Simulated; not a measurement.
**The cluster W₃O₅: geometry, orbitals and charge**

What does the cluster W₃O₅ look like as a singlet, and where do its frontier electrons sit?

The runs use an electronic-structure code, Gaussian basis; RKS PBE0-D4/def2-TZVP.

The runs, in order: a search for the lowest solution at PBE-D4/def2-SVP; a single point at PBE0-D4/def2-TZVP.

2 further runs of the same task are left out: 2 set aside as unsound or not needed. Runs told in other sessions of the task aren't counted.

### 1 The geometry

The singlet was relaxed beforehand with r2SCAN-D4/def2-SVP. At that level it is the lowest of the isomers that a small search found.

8 atoms, charge 0, spin multiplicity 1.

Atoms are counted from 1 here; the program's logs count them from 0.

Bond lengths: W1–O4 2.032 Å, W1–O5 1.942 Å, W1–O7 1.720 Å, W2–O4 1.864 Å, W2–O8 1.864 Å, W3–O5 1.942 Å, W3–O6 1.720 Å, W3–O8 2.032 Å. Angles: O4–W1–O5 116.3°, O4–W1–O7 123.6°, O5–W1–O7 119.9°, O4–W2–O8 115.8°, O5–W3–O6 119.9°, O5–W3–O8 116.4°, O6–W3–O8 123.6°, W1–O4–W2 80.6°, W1–O5–W3 84.0°, W2–O8–W3 80.6°.

W takes a core potential in the def2 sets. No spin-orbit coupling is included.

Bonds by kind at the end (by distance):

```csv
bond,count,shortest (Å),longest (Å)
O–W,8,1.720,2.032
```

### 2 Searching for the lowest solution, PBE-D4/def2-SVP

start.molden holds the orbitals of an earlier run on this state, given as this run's starting guess.

The input, in.yaml:

```yaml
crystal:
  periodic: [false, false, false]
  atoms:
    - {symbol: W, position_ang: [0.124315, 1.290720, 0.466069]}
    - {symbol: W, position_ang: [-0.541605, -1.006651, 1.265247]}
    - {symbol: W, position_ang: [0.250128, -0.766685, -1.117111]}
    - {symbol: O, position_ang: [0.371475, 0.304262, 2.225254]}
    - {symbol: O, position_ang: [1.352936, 0.824108, -0.963291]}
    - {symbol: O, position_ang: [-0.939839, -0.869410, -2.354219]}
    - {symbol: O, position_ang: [-1.140988, 2.418481, 0.175870]}
    - {symbol: O, position_ang: [0.523589, -2.194836, 0.302181]}
basis:
  gaussian: {orbitals: def2-SVP, initial_orbitals: start.molden}
hamiltonian: {xc: pbe, dispersion: d4}
output: {orbitals: {seedname: orbitals}}
```

Run with:

```sh
> dft run in.yaml --threads 4 --pin off --events-out ev --progress --plain --max-ram 4787MiB
```

Log:

```text
Functional definition: PBE
  name "PBE"
  cite "Perdew, Burke & Ernzerhof, Phys. Rev. Lett. 77, 3865 (1996) doi:10.1103/PhysRevLett.77.3865"
  parent pbe
  parameter kappa = 0.804
  parameter beta = 0.06672455060314922
  exchange = pbe_x(kappa = kappa, mu = beta*pi^2/3)
  correlation = pbe_c(beta = beta)
1636 factors; their error is unknown
mean field evaluation 1: about -15541.3216 eV, gradient 1.9e3 eV
mean field evaluation 2: about -15598.8455 eV, gradient 9.9e1 eV
mean field evaluation 4: about -15673.3430 eV, gradient 3.9e1 eV
mean field evaluation 8: about -15704.9440 eV, gradient 2.0e0 eV
mean field evaluation 16: about -15052.7479 eV, gradient 4.6e2 eV
mean field evaluation 32: about -15704.8008 eV, gradient 1.6e0 eV
mean field -15704.86765537 eV, -577.1432411931 hartree, gradient 2.5e-5 eV, S^2 0.000000; 4 other end points of the search recorded, 0 dependent functions left out
reference -15704.86771895 eV, -577.1432435298 hartree; 41, 41 occupied and 125, 125 virtual orbitals, 1636 factors
Total energy: -15705.30063193 eV, -577.1591527882 hartree
```

Wall time 2.8 s (4 threads of AMD EPYC 9R45, shared host).

Report: HOMO -5.48 eV, LUMO -4.73 eV.

### 3 Single point, PBE0-D4/def2-TZVP

Changes to in.yaml since step 2:

```diff
@@ -12,4 +12,5 @@
 basis:
-  gaussian: {orbitals: def2-SVP, initial_orbitals: start.molden}
-hamiltonian: {xc: pbe, dispersion: d4}
+  gaussian: {orbitals: def2-TZVP, initial_orbitals: start.molden}
+hamiltonian: {xc: pbe0, dispersion: d4}
+scf: {omitted_lower_state_checks: [starts]}
 output: {orbitals: {seedname: orbitals}}
```

Same command.

Log:

```text
Functional definition: PBE0
  name "PBE0"
  cite "Adamo & Barone, J. Chem. Phys. 110, 6158 (1999) doi:10.1063/1.478522"
  cite "Perdew, Burke & Ernzerhof, Phys. Rev. Lett. 77, 3865 (1996) doi:10.1103/PhysRevLett.77.3865"
  parent pbe
  parameter a = 0.25
  parameter kappa = 0.804
  parameter beta = 0.06672455060314922
  exchange = (1 - a)*pbe_x(kappa = kappa, mu = beta*pi^2/3) + a*exact_x
  correlation = pbe_c(beta = beta)
these checks for a lower state are left out or cut short: starts
1955 factors; their error is unknown
mean field evaluation 1: about -15705.3000 eV, gradient 2.2e2 eV
mean field evaluation 2: about -15711.4890 eV, gradient 7.3e0 eV
mean field evaluation 4: about -15711.7302 eV, gradient 8.2e-3 eV
mean field evaluation 8: about -15711.7810 eV, gradient 2.6e-5 eV
mean field -15711.78100713 eV, -577.3973021844 hartree, gradient 2.6e-5 eV, S^2 0.000000; 0 other end points of the search recorded, 0 dependent functions left out
reference -15711.78105172 eV, -577.3973038230 hartree; 41, 41 occupied and 234, 234 virtual orbitals, 1955 factors
Total energy: -15712.15450443 eV, -577.4110279569 hartree
Checks for a lower state left out: starts
```

It took 4 s on 4 threads of AMD EPYC 9R45, shared host; peak memory 1.1 GiB.

From the report: HOMO -6.40 eV, LUMO -3.81 eV.

Mulliken charges, from this run's orbitals:

```csv
atom,value (e)
W1,1.00
W2,0.77
W3,1.00
O4,-0.58
O5,-0.62
O6,-0.49
O7,-0.49
O8,-0.58
```

Largest Mayer bond orders: W1–O7 2.09; W3–O6 2.09; W2–O4 1.26; W2–O8 1.26; W1–W2 1.23; W2–W3 1.23; W1–O5 0.97; W3–O5 0.97; W1–W3 0.94; W1–O4 0.75.

Orbitals, density, ELF and potential are computed afterwards from the orbital file.

Frontier orbitals at PBE0-D4/def2-TZVP, with the share of their density that lies nearest to each atom:

```csv
orbital,energy (eV),lies on
HOMO,-6.40,"W1, W2, W3 about 26 % each; O5 11 %"
LUMO,-3.81,"W2 79 %; O4, O8 about 6 % each"
```

ELF in a plane through or near 4 of the atoms.

Ten even steps from '0' (0.00) to '9' (0.86):
```
0000000000000000000000000000
0000000000000000000000000000
0000000000000000000000000000
0000001110000000000111000000
0000012332000000002332100000
0000134554100000014554310000
0000145653100110013565410000
0000134334542332354334310000
0000122377696446979732210000
0000111593077447826961110000
0000011356753453576521100000
0000012454223563225542100000
0000024898863333688984200000
0000036976884004881696300000
0000036998984114899996300000
0000024898742112478984200000
0000001444211111124442000000
0000000111000000001110000000
0000000000000000000000000000
0000000000000000000000000000
```
The map spans 9.4 Å across and 8.5 Å up, centred on the molecule. Atoms in the plane (x, y in Å): W1 (1.3, 0.4), W3 (-1.3, 0.4), O4 (1.6, -1.6), O8 (-1.6, -1.6).

On the surface of density 0.002 e/bohr³ the electrostatic potential runs from -1.64 V near O6 to 5.35 V near W2.

### 4 Summary of results

| quantity | value |
| --- | --- |
| point group | Cs |
| commonest bond | O–W, 8 of mean length 1.889 Å |
| HOMO, LUMO at PBE0-D4/def2-TZVP | -6.40, -3.81 eV |

In words: No usable vibrations, so a minimum isn't proven. The HOMO lies nearest to W1, W2, W3 about 26 % each; O5 11 % and the LUMO to W2 79 %; O4, O8 about 6 % each. Whether this spin is the lowest isn't tested here. The point group is read from a loosely relaxed geometry; soft torsions can leave it below the true symmetry.
